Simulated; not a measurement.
# Ta3Si3N: a trial structure relaxed, part 2 of 4

The task: take a trial cell of Ta3Si3N to zero force and stress.

DFT PBE, scalar-relativistic, plane waves, PAW. Earlier steps stand in the parts before.

## (4) A loose first relaxation

input.yaml

```yaml
crystal:
  lattice:
    - [4.52252025, 0.0, 0.0]
    - [0.0, 4.52252025, 0.0]
    - [0.0, 0.0, 4.52252025]
  atoms:
    - { symbol: Ta, position: [0.0, 0.5, 0.0] }
    - { symbol: Ta, position: [0.0, 0.0, 0.5] }
    - { symbol: Ta, position: [0.5, 0.0, 0.0] }
    - { symbol: Si, position: [0.5, 0.0, 0.5] }
    - { symbol: Si, position: [0.5, 0.5, 0.0] }
    - { symbol: Si, position: [0.0, 0.5, 0.5] }
    - { symbol: "N", position: [0.5, 0.5, 0.5] }
basis:
  ecutwfc: 420
kpoints:
  mp_grid: { grid: [4, 4, 4] }
hamiltonian:
  xc: pbe
scf:
  occupations: { method: gaussian, width: 0.1 }
  lower_state_search: "off"
output:
  forces: true
  stress: true
  eigenvalues: true
relax:
  adjacent_minimum: "off"
  f_tol: 0.04
  max_steps: 70
  cell: { stress_tol: 0.4 }
```

On the command line:

```sh
$ dft run input.yaml --threads 1 --pin off --max-ram 2048MiB --backend cpu --events-out ev --progress --plain --runs-dir out
```

The program printed:

```text
Warning: RAYON_NUM_THREADS=1 ignored (pool sized by the plan → 1); use --threads N
Engine: dft, aarch64-unknown-linux-gnu
Pseudopotentials: kind: paw
Pseudopotential: Ta, paw, valence charge 13, recommended cutoff 420 eV (normal), Ta.paw
Pseudopotential: Si, paw, valence charge 4, recommended cutoff 420 eV (normal), Si.paw
Pseudopotential: N, paw, valence charge 5, recommended cutoff 420 eV (normal), N.paw
Functional definition: PBE
  parameter kappa = 0.804
  parameter beta = 0.06672455060314922
  exchange = pbe_x(kappa = kappa, mu = beta*pi^2/3)
  correlation = pbe_c(beta = beta)
Crystal: 7 atoms, lattice volume = 92.500 Å³
Basis set: ecut = 420 eV, 1839 PW (Γ), exchange–correlation on 64×64×64 points (8 copies of the dense FFT grid, shifted against one another)
Bands: 35, of which v1, the nominal top of the filled ones, is band 28 counted from 1 (27 counted from 0)
Symmetry: 48 space group operations
Space group: Pm-3m (ITA 221), of the structure as read, at distance tolerance 4.5e-5 Å
k-points: 10 of 64
Non-local potential: Ta, projectors of the file, l = 0: 3, l = 1: 2, l = 2: 2, l = 3: 1
Non-local potential: Si, projectors of the file, l = 0: 2, l = 1: 2, l = 2: 2
Non-local potential: N, projectors of the file, l = 0: 2, l = 1: 2, l = 2: 1
PAW form: soft (Blöchl's): semilocal exchange-correlation on the pseudo side does not see the compensation charge
PAW one-centre angular grid: Ta, 590 points (default); XC on 64 Gauss nodes
PAW one-centre angular grid: Si, 110 points (default); XC on 64 Gauss nodes
PAW one-centre angular grid: N, 110 points (default); XC on 64 Gauss nodes
Initial density: superposition of atomic densities (neutral atoms: chi_scale 0, normalization atom), corrected by the library's trained network
Initial wavefunctions: pseudopotential atomic-orbital guess
Functional: x = pbe(κ = 0.804, μ = 0.2195149727645171), c = pbe(β = 0.06672455060314922)
SCF iter   1: F=—  HF=-32075.966036 eV  |F-HF|=—  |Δ(HF+E_count)|=         —  Δρ=2.10e-2  dr2=8.16e-1  ethr=1.77e-3  ⟨swp⟩=5.4  Hψ=1514  notcnv=0
preconditioner: auto → Kerker (q_TF=auto, 2.509 Å⁻¹)  [metal: Δε(μ)=0.053 eV  Ē_g=6.410 eV  σ=0.100 eV  W_gap=0.29  n_scr=26 (ndim 8)  ℏωp=21.8 eV  f_vac=0.000  D(μ)=6.76/eV (n_scr^D=80)]
SCF iter   2: F=—  HF=-32075.867438 eV  |F-HF|=—  |Δ(HF+E_count)|=   9.86e-2  Δρ=1.13e-2  dr2=2.41e-1  ethr=1.46e-3  ⟨swp⟩=1.1  Hψ=433  notcnv=0
SCF iter   3: F=—  HF=-32075.822715 eV  |F-HF|=—  |Δ(HF+E_count)|=   4.47e-2  Δρ=1.32e-3  dr2=1.60e-3  ethr=4.31e-4  ⟨swp⟩=2.0  Hψ=487  notcnv=0  defer=1
SCF iter   4: F=—  HF=-32075.822343 eV  |F-HF|=—  |Δ(HF+E_count)|=   3.72e-4  Δρ=3.09e-4  dr2=1.34e-4  ethr=2.85e-6  ⟨swp⟩=2.0  Hψ=510  notcnv=0  defer=1
SCF iter   5: F=—  HF=-32075.822316 eV  |F-HF|=—  |Δ(HF+E_count)|=   2.72e-5  Δρ=9.24e-5  dr2=1.62e-5  ethr=2.39e-7  ⟨swp⟩=2.1  Hψ=457  notcnv=0  defer=1
SCF iter   6: F=—  HF=-32075.822512 eV  |F-HF|=—  |Δ(HF+E_count)|=   1.96e-4  Δρ=2.24e-5  dr2=5.04e-7  ethr=2.89e-8  ⟨swp⟩=2.1  Hψ=454  notcnv=0  defer=4
SCF iter   7: F=-32075.822512 eV  HF=-32075.822512 eV  |F-HF|=1.95e-8  |Δ(HF+E_count)|=   6.48e-8  Δρ=4.38e-6  dr2=2.88e-8  ethr=1.79e-10  ⟨swp⟩=8.9  Hψ=1326  notcnv=0
SCF 1 converged in 7 iterations: F = -32075.822512 eV  dr2 = 2.88e-8
relax step   1: F+E_penalty+E_count = -32075.82251221 eV  Δ(F+E_penalty+E_count) = +0.000e0 eV  max|allowed force component| = 1.010e-29 eV/Å  Δτ_max = 0.0000 Å  P = +67.597 GPa  Ω = 92.500 Å³  (7 SCF iters, dr2 threshold 1.00e-7 eV, accepted)
Crystal: 7 atoms, lattice volume = 106.698 Å³
Basis set: ecut = 420 eV, 2103 PW (Γ), exchange–correlation on 64×64×64 points (8 copies of the dense FFT grid, shifted against one another)
Initial density: handed on by an earlier stage of this run
Initial wavefunctions: those handed on with the density
SCF iter   1: F=—  HF=-32080.043675 eV  |F-HF|=—  |Δ(HF+E_count)|=         —  Δρ=2.66e-2  dr2=1.92e0  ethr=3.10e-3  ⟨swp⟩=7.4  Hψ=1515  notcnv=0
preconditioner: auto → Resta (q_TF=auto, 2.450 Å⁻¹)  ε∞=13.0  [insulator: Δε(μ)=0.180 eV  Ē_g=5.872 eV  σ=0.100 eV  W_gap=0.59  n_scr=26 (ndim 8)  ℏωp=20.3 eV  f_vac=0.000  D(μ)=6.31/eV (n_scr^D=80)  ε∞_Penn≈13.0]
SCF iter   2: F=—  HF=-32079.865073 eV  |F-HF|=—  |Δ(HF+E_count)|=   1.79e-1  Δρ=1.44e-2  dr2=6.25e-1  ethr=3.10e-3  ⟨swp⟩=1.1  Hψ=431  notcnv=0
preconditioner: auto → Kerker (q_TF=auto, 2.450 Å⁻¹)  [metal: Δε(μ)=0.030 eV  Ē_g=5.783 eV  σ=0.100 eV  W_gap=0.17  n_scr=26 (ndim 8)  ℏωp=20.3 eV  f_vac=0.000  D(μ)=4.96/eV (n_scr^D=32)]
SCF iter   3: F=—  HF=-32079.758229 eV  |F-HF|=—  |Δ(HF+E_count)|=   1.07e-1  Δρ=1.78e-3  dr2=9.31e-3  ethr=1.12e-3  ⟨swp⟩=2.6  Hψ=432  notcnv=0
SCF iter   4: F=—  HF=-32079.756423 eV  |F-HF|=—  |Δ(HF+E_count)|=   1.81e-3  Δρ=6.28e-4  dr2=5.73e-4  ethr=1.66e-5  ⟨swp⟩=2.0  Hψ=563  notcnv=0  defer=6
SCF iter   5: F=—  HF=-32079.756534 eV  |F-HF|=—  |Δ(HF+E_count)|=   1.11e-4  Δρ=1.11e-4  dr2=1.52e-5  ethr=1.02e-6  ⟨swp⟩=2.0  Hψ=415  notcnv=0  defer=6
SCF iter   6: F=—  HF=-32079.756531 eV  |F-HF|=—  |Δ(HF+E_count)|=   2.63e-6  Δρ=2.26e-5  dr2=9.28e-7  ethr=2.71e-8  ⟨swp⟩=2.0  Hψ=489  notcnv=0  defer=6
SCF iter   7: F=-32079.756531 eV  HF=-32079.756531 eV  |F-HF|=1.40e-8  |Δ(HF+E_count)|=   5.45e-8  Δρ=4.56e-6  dr2=3.26e-8  ethr=1.25e-9  ⟨swp⟩=8.3  Hψ=1353  notcnv=0
SCF 2 converged in 7 iterations: F = -32079.756531 eV  dr2 = 3.26e-8
relax step   2: F+E_penalty+E_count = -32079.75653127 eV  Δ(F+E_penalty+E_count) = -3.934e0 eV  max|allowed force component| = 1.578e-30 eV/Å  Δτ_max = 0.0000 Å  P = +25.410 GPa  Ω = 106.698 Å³  energy of the carried Pulay correction = -1.217e-2 eV  (7 SCF iters, dr2 threshold 7.00e-7 eV, accepted)
Crystal: 7 atoms, lattice volume = 117.533 Å³
Basis set: ecut = 420 eV, 2301 PW (Γ), exchange–correlation on 64×64×64 points (8 copies of the dense FFT grid, shifted against one another)
iter 1 solved again at ethr=1.52e-3 eV; its pass at ethr=3.10e-3 eV (dr2=8.50e-1 eV) is discarded
SCF iter   1: F=—  HF=-32080.876613 eV  |F-HF|=—  |Δ(HF+E_count)|=         —  Δρ=1.65e-2  dr2=8.42e-1  ethr=1.52e-3  ⟨swp⟩=1.0  Hψ=1697  notcnv=0
preconditioner: auto → Kerker (q_TF=auto, 2.411 Å⁻¹)  [metal: Δε(μ)=0.056 eV  Ē_g=5.423 eV  σ=0.100 eV  W_gap=0.30  n_scr=26 (ndim 8)  ℏωp=19.4 eV  f_vac=0.000  D(μ)=4.90/eV (n_scr^D=32)]
SCF iter   2: F=—  HF=-32080.797281 eV  |F-HF|=—  |Δ(HF+E_count)|=   7.93e-2  Δρ=7.83e-3  dr2=2.28e-1  ethr=1.50e-3  ⟨swp⟩=1.3  Hψ=353  notcnv=0
SCF iter   3: F=—  HF=-32080.763957 eV  |F-HF|=—  |Δ(HF+E_count)|=   3.33e-2  Δρ=2.07e-3  dr2=4.98e-3  ethr=4.07e-4  ⟨swp⟩=2.1  Hψ=424  notcnv=0
SCF iter   4: F=—  HF=-32080.763334 eV  |F-HF|=—  |Δ(HF+E_count)|=   6.23e-4  Δρ=7.73e-4  dr2=1.97e-3  ethr=8.89e-6  ⟨swp⟩=2.0  Hψ=551  notcnv=0
SCF iter   5: F=—  HF=-32080.763122 eV  |F-HF|=—  |Δ(HF+E_count)|=   2.13e-4  Δρ=1.19e-4  dr2=2.89e-5  ethr=3.52e-6  ⟨swp⟩=1.2  Hψ=346  notcnv=0
SCF iter   6: F=—  HF=-32080.763066 eV  |F-HF|=—  |Δ(HF+E_count)|=   5.58e-5  Δρ=2.41e-5  dr2=5.89e-7  ethr=1.25e-9  ⟨swp⟩=6.3  Hψ=1585  notcnv=0
SCF iter   7: F=-32080.763066 eV  HF=-32080.763066 eV  |F-HF|=3.30e-8  |Δ(HF+E_count)|=   1.42e-7  Δρ=4.78e-6  dr2=4.86e-8  ethr=1.05e-9  ⟨swp⟩=2.2  Hψ=1130  notcnv=0
SCF 3 converged in 7 iterations: F = -32080.763066 eV  dr2 = 4.86e-8
relax step   3: F+E_penalty+E_count = -32080.76306580 eV  Δ(F+E_penalty+E_count) = -1.007e0 eV  max|allowed force component| = 1.766e-29 eV/Å  Δτ_max = 0.0000 Å  P = +6.013 GPa  Ω = 117.533 Å³  energy of the carried Pulay correction = -2.036e-2 eV  (7 SCF iters, dr2 threshold 7.00e-7 eV, accepted)
[... 11 lines left out ...]
relax step   4: F+E_penalty+E_count = -32080.84206138 eV  Δ(F+E_penalty+E_count) = -7.900e-2 eV  max|allowed force component| = 3.670e-29 eV/Å  Δτ_max = 0.0000 Å  P = +0.973 GPa  Ω = 121.351 Å³  energy of the carried Pulay correction = -2.305e-2 eV  (6 SCF iters, dr2 threshold 7.00e-7 eV, accepted)
[... 11 lines left out ...]
relax step   5: F+E_penalty+E_count = -32080.84394522 eV  Δ(F+E_penalty+E_count) = -1.884e-3 eV  max|allowed force component| = 8.884e-30 eV/Å  Δτ_max = 0.0000 Å  P = -0.007 GPa  Ω = 122.167 Å³  energy of the carried Pulay correction = -2.361e-2 eV  (6 SCF iters, dr2 threshold 7.00e-7 eV, accepted)
[... 11 lines left out ...]
relax step   6: F+E_penalty+E_count = -32080.92677304 eV  Δ(F+E_penalty+E_count) = -8.283e-2 eV  max|allowed force component| = 5.710e-30 eV/Å  Δτ_max = 0.0000 Å  P = +0.678 GPa  Ω = 122.167 Å³  stress off target by 6.78e-1 GPa  SCF on the basis re-selected at this cell (its energy is not comparable with the rows above)  (6 SCF iters)
[... 13 lines left out ...]
relax step   7: F+E_penalty+E_count = -32080.92761516 eV  Δ(F+E_penalty+E_count) = -8.421e-4 eV  max|allowed force component| = 1.623e-29 eV/Å  Δτ_max = 0.0000 Å  P = +0.028 GPa  Ω = 122.736 Å³  energy of the carried Pulay correction = -4.070e-4 eV  (6 SCF iters, dr2 threshold 7.00e-7 eV, accepted)
iter 1 solved again at ethr=2.57e-8 eV; its pass at ethr=3.10e-3 eV (dr2=1.44e-5 eV) is discarded
SCF iter   1: F=—  HF=-32080.927939 eV  |F-HF|=—  |Δ(HF+E_count)|=         —  Δρ=1.51e-4  dr2=6.49e-7  ethr=2.57e-8  ⟨swp⟩=3.5  Hψ=2541  notcnv=0
preconditioner: auto → Kerker (q_TF=auto, 2.394 Å⁻¹)  [metal: Δε(μ)=0.029 eV  Ē_g=5.156 eV  σ=0.100 eV  W_gap=0.16  n_scr=26 (ndim 8)  ℏωp=19.0 eV  f_vac=0.000  D(μ)=7.58/eV (n_scr^D=80)]
SCF iter   2: F=—  HF=-32080.928033 eV  |F-HF|=—  |Δ(HF+E_count)|=   9.42e-5  Δρ=7.64e-5  dr2=1.61e-7  ethr=1.16e-9  ⟨swp⟩=2.2  Hψ=480  notcnv=0
iter 3 did not close the SCF: its close was put off for the readings that it lacked (scf_convergence_deferred on its scf_iter line)
SCF iter   3: F=-32080.928061 eV  HF=-32080.928061 eV  |F-HF|=4.11e-9  |Δ(HF+E_count)|=   2.81e-5  Δρ=1.13e-6  dr2=2.93e-10  ethr=2.87e-10  ⟨swp⟩=1.0  Hψ=350  notcnv=0
iter 4 did not close the SCF: its close was put off for the readings that it lacked (scf_convergence_deferred on its scf_iter line)
SCF iter   4: F=-32080.928061 eV  HF=-32080.928061 eV  |F-HF|=4.00e-11  |Δ(HF+E_count)|=   4.11e-9  Δρ=2.21e-7  dr2=2.42e-11  ethr=1.00e-12  ⟨swp⟩=2.0  Hψ=507  notcnv=0
iter 5 did not close the SCF: its close was put off for the readings that it lacked (scf_convergence_deferred on its scf_iter line)
SCF iter   5: F=-32080.928061 eV  HF=-32080.928061 eV  |F-HF|=0.00e0  |Δ(HF+E_count)|=  6.18e-11  Δρ=6.24e-8  dr2=3.14e-12  ethr=1.00e-12  ⟨swp⟩=1.0  Hψ=350  notcnv=0
iter 6 did not close the SCF: its close was put off for the readings that it lacked (scf_convergence_deferred on its scf_iter line)
SCF iter   6: F=-32080.928061 eV  HF=-32080.928061 eV  |F-HF|=1.09e-11  |Δ(HF+E_count)|=  2.55e-11  Δρ=7.74e-9  dr2=1.17e-13  ethr=1.00e-12  ⟨swp⟩=1.0  Hψ=350  notcnv=0
SCF iter   7: F=-32080.928061 eV  HF=-32080.928061 eV  |F-HF|=1.09e-11  |Δ(HF+E_count)|=    0.00e0  Δρ=2.59e-9  dr2=1.02e-14  ethr=1.00e-12  ⟨swp⟩=1.1  Hψ=750  notcnv=0
SCF 8 converged in 7 iterations: F = -32080.928061 eV  dr2 = 1.02e-14
relax step   8: F+E_penalty+E_count = -32080.92806088 eV  Δ(F+E_penalty+E_count) = -4.457e-4 eV  max|allowed force component| = 4.681e-29 eV/Å  Δτ_max = 0.0000 Å  P = +0.029 GPa  Ω = 122.736 Å³  stress off target by 2.92e-2 GPa  SCF on the basis re-selected at this cell (its energy is not comparable with the rows above)  (7 SCF iters)
basis re-selected at this cell: Δ(F+E_penalty+E_count) = -4.457e-4 eV, ΔP = +0.001 GPa vs the last step (what re-selecting the basis moved, of the pressure what is left beyond the Pulay correction that the steps carried, after the strain that the cell walked since its last selection, with what the two solves' SCF thresholds leave and, on support functions, any second-order correction that the steps lacked; it is no measure of the basis error at this ecutwfc). This SCF's stress stands 2.92e-2 GPa from its target on what of the cell is left free (relax.cell.stress_tol is 4.00e-1 GPa) and its largest allowed force component is 4.68e-29 eV/Å (relax.f_tol is 4.00e-2 eV/Å): within both
SCF converged after 7 iterations
Free energy (F): -32080.928061 eV
Harris-Foulkes:  -32080.928061 eV  (|F-HF|=1.09e-11)
Internal energy: -32080.890171 eV  (E = F + TS)
E sigma→0 (E₀):  -32080.909116 eV
Entropy (-TS):   -0.037890 eV (-5.413 meV/atom)
Fermi energy:    11.824414 eV
--- Per-component energies (eV) ---
  E_band       = -501.081313
  E_kinetic    = 1335.281854
  E_local      = -2659.668462  (includes V_loc(G=0)·N_el)
  E_nonlocal   = 169.198417
  E_hartree    = 919.099314
  E_xc         = -876.593599
  E_vxc        = -822.511508  (∫ρ·V_xc dr)
  E_paw        = -26852.282306  (= ΣΔE_a)
  E_vpaw       = -361.580857  (= ΣTr[D̂ρ^β])
  E_aug_tail   = 0.000613  (compensation charges beyond the density's cutoff)
  E_ewald      = -4115.926001
  E_smearing   = -0.037890  (= −TS)
  E_closure    = 0.000000  (closes the sum)
  Σ components = -32080.928061   (vs F -32080.928061, Δ=0.00e0)
--- Forces (eV/Å), atoms counted from 1 ---
  atom   1  Ta     0.00000000     0.00000000    -0.00000000
  atom   2  Ta    -0.00000000    -0.00000000     0.00000000
  atom   3  Ta     0.00000000    -0.00000000    -0.00000000
  atom   4  Si     0.00000000     0.00000000     0.00000000
  atom   5  Si    -0.00000000    -0.00000000     0.00000000
  atom   6  Si    -0.00000000    -0.00000000     0.00000000
  atom   7  N      0.00000000     0.00000000     0.00000000
  max |Σ_I F_I| component: 5.52e-29 eV/Å
--- Stress (GPa, compression-positive) ---
        0.029169       0.000000       0.000000
        0.000000       0.029169       0.000000
        0.000000       0.000000       0.029169
  P = ⅓ Tr σ = 0.0292 GPa (0.292 kbar)
--- Band table (eV; the first three rows and the last of 10) ---
  k-point 0: bands = ["-56.3633", "-56.3546", "-56.3546", "-22.9475", "-22.9475", "-22.9475", "-22.9016", "-22.9016", "-22.9016", "-22.7591", "-22.7591", "-22.7591", "-1.8615", "3.1563", "3.9987", "3.9987", "7.5024", "7.5024", "7.5024", "8.9597", "9.7545", "9.7545", "9.7545", "11.8564", "11.8564", "11.8564", "12.0427", "12.0427", "12.0427", "12.5208", "12.5208", "12.5579", "12.5579", "12.5579", "12.7845"]
  k-point 1: bands = ["-56.3622", "-56.3557", "-56.3545", "-22.9389", "-22.9389", "-22.9377", "-22.9047", "-22.9047", "-22.9041", "-22.7725", "-22.7648", "-22.7648", "-1.7349", "2.9461", "3.9240", "4.4128", "7.3798", "7.3798", "8.0298", "9.0923", "9.9453", "9.9582", "9.9582", "10.0486", "10.8222", "11.2327", "11.2327", "11.7099", "12.5069", "12.5069", "12.5981", "12.5981", "12.6145", "12.9244", "14.2095"]
  k-point 2: bands = ["-56.3603", "-56.3575", "-56.3545", "-22.9266", "-22.9266", "-22.9260", "-22.9111", "-22.9111", "-22.9066", "-22.7878", "-22.7708", "-22.7708", "-1.5943", "2.5578", "4.2280", "5.0005", "7.2709", "7.2709", "7.6162", "8.5998", "9.6992", "10.2319", "10.2497", "10.2497", "10.7833", "10.7833", "11.2897", "11.4240", "12.2437", "12.6123", "12.6123", "12.6399", "12.7144", "12.7144", "13.8614"]
  k-point 9: bands = ["-56.3573", "-56.3573", "-56.3573", "-22.9812", "-22.9812", "-22.9812", "-22.8908", "-22.8502", "-22.8502", "-22.8502", "-22.7354", "-22.7354", "-1.3570", "4.4884", "4.4884", "4.4884", "6.4519", "6.4519", "6.4519", "8.6885", "8.6885", "8.6885", "8.9389", "11.1494", "11.5533", "11.5533", "11.5533", "11.5928", "11.5928", "11.5928", "11.9897", "11.9897", "14.2786", "14.2786", "14.2786"]
--- Relaxed structure (6 steps of the walk, 6 accepted, 2 SCFs on fresh bases) ---
  F+E_penalty+E_count = -32080.92806088 eV   max|allowed force component| = 4.681e-29 eV/Å   (the final SCF, on the basis selected at the relaxed cell)
  cell:  # Å, volume = 122.7363 Å³
    - [4.96963316294686, -2.1498694548478873e-33, 1.5728427879162425e-33]
    - [-2.0214741252220714e-33, 4.96963316294686, 1.925929944387236e-34]
    - [1.5728427879162425e-33, 1.925929944387236e-34, 4.9696331629468595]
  atoms:
    - { symbol: Ta, position: [-7.802556747832426e-37, 0.49999999999999994, -3.5646198352032196e-38] }
    - { symbol: Ta, position: [-7.248060328764942e-37, -1.0990911155236026e-37, 0.49999999999999994] }
    - { symbol: Ta, position: [0.49999999999999994, -5.445946970822942e-38, -9.109584021065477e-38] }
    - { symbol: Si, position: [0.49999999999999994, 2.8714993106472184e-38, 0.49999999999999994] }
    - { symbol: Si, position: [0.49999999999999994, 0.49999999999999994, 1.5842754817408792e-37] }
    - { symbol: Si, position: [9.109584020191162e-37, 0.49999999999999994, 0.49999999999999994] }
    - { symbol: N, position: [0.49999999999999994, 0.49999999999999994, 0.49999999999999994] }
```

Wall time 18 s (1 thread of Arm Neoverse V2, shared host); peak memory 0.38 GiB.

Relaxation path:

```csv
step,energy from step 1 (eV/cell),largest force component (eV/Å),pressure (GPa),volume (Å³)
1,0.0000,0.0000,67.60,92.50
2,-3.9340,0.0000,25.41,106.70
3,-4.9406,0.0000,6.01,117.53
4,-5.0195,0.0000,0.97,121.35
5,-5.0214,0.0000,-0.01,122.17
6,-5.1043,0.0000,0.68,122.17
7,-5.1051,0.0000,0.03,122.74
8,-5.1055,0.0000,0.03,122.74
```

Step 1 is the start. Steps 6, 8 each repeat the geometry before them on a plane-wave basis chosen anew, so the energy can jump there without any move.

|  | before | after | change |
| --- | --- | --- | --- |
| a (Å) | 4.523 | 4.970 | +9.9 % |
| b (Å) | 4.523 | 4.970 | +9.9 % |
| c (Å) | 4.523 | 4.970 | +9.9 % |
| volume (Å³/atom) | 13.21 | 17.53 | +32.7 % |
| shortest distance (Å) | 2.261 | 2.485 | +9.9 % |
| space group (0.01 Å) | Pm-3m | Pm-3m | same |

The run keeps the 48 symmetry operations of the start, so it could not have lowered the symmetry.

## (5) Spin check on a coarse mesh

input.yaml

```yaml
crystal:
  lattice:
    - [4.9696331629, 0.0, 0.0]
    - [0.0, 4.9696331629, 0.0]
    - [0.0, 0.0, 4.9696331629]
  atoms:
    - { symbol: Ta, position: [0.0, 0.5, 0.0], spin: 1.0 }
    - { symbol: Ta, position: [0.0, 0.0, 0.5], spin: 1.0 }
    - { symbol: Ta, position: [0.5, 0.0, 0.0], spin: 1.0 }
    - { symbol: Si, position: [0.5, 0.0, 0.5] }
    - { symbol: Si, position: [0.5, 0.5, 0.0] }
    - { symbol: Si, position: [0.0, 0.5, 0.5] }
    - { symbol: "N", position: [0.5, 0.5, 0.5] }
basis:
  ecutwfc: 420
kpoints:
  mp_grid: { grid: [4, 4, 4] }
hamiltonian:
  xc: pbe
scf:
  occupations: { method: gaussian, width: 0.1 }
  lower_state_search: "off"
output:
  forces: true
  stress: true
  eigenvalues: true
  populations: true
magnetization:
  spin_polarized: true
```

On the command line:

```sh
$ dft run input.yaml --threads 1 --pin off --max-ram 2048MiB --backend cpu --events-out ev --progress --plain --runs-dir out
```

The program printed, cut to the lines that bear on the results:

```text
[...]
SCF converged after 17 iterations
Magnetization: 0.0000 μB (28.0000 up, 28.0000 down)
Absolute magnetization: 0.0000 μB (∫|ρ↑−ρ↓|, with the PAW one-centre terms)
Spin contamination: 0.0000 ħ² per cell (⟨S²⟩ above its minimum at these occupations)
[...]
Free energy (F): -32080.928061 eV
[...]
E sigma→0 (E₀):  -32080.909116 eV
Entropy (-TS):   -0.037890 eV (-5.413 meV/atom)
Fermi energy:    11.824414 eV
[...]
        0.000000       0.000000       0.029169
  P = ⅓ Tr σ = 0.0292 GPa (0.292 kbar)
--- Band table (eV; the first three rows and the last of 20) ---
[...]
--- Löwdin populations: 7 sites ---
  site symbol       q [e]    m [muB]
     0     Ta     12.5924     0.0000
     1     Ta     12.5924     0.0000
     2     Ta     12.5924     0.0000
     3     Si      4.0149     0.0000
     4     Si      4.0149     0.0000
     5     Si      4.0149     0.0000
     6      N      5.6095    -0.0000
  spilling = 0.010155 (of n_electrons = 56.000000)
```

It took 11 s on 1 thread of Arm Neoverse V2, shared host; peak memory 0.4 GiB.

Per atom:

```tsv
atom	Löwdin electrons
Ta1	12.59
Ta2	12.59
Ta3	12.59
Si4	4.02
Si5	4.02
Si6	4.02
N7	5.61
```

The Löwdin counts miss 0.57 of the 56 electrons, which the atomic orbitals do not span, so they are no charges.

The same cell is solved with trial moments on Ta. The largest site moment that stays is 0.00 μB and the cell's total 0.00 μB. The workflow keeps spin only above 0.25 μB on a site, so the next run goes without spin.

(Continued in part 3 of 4.)
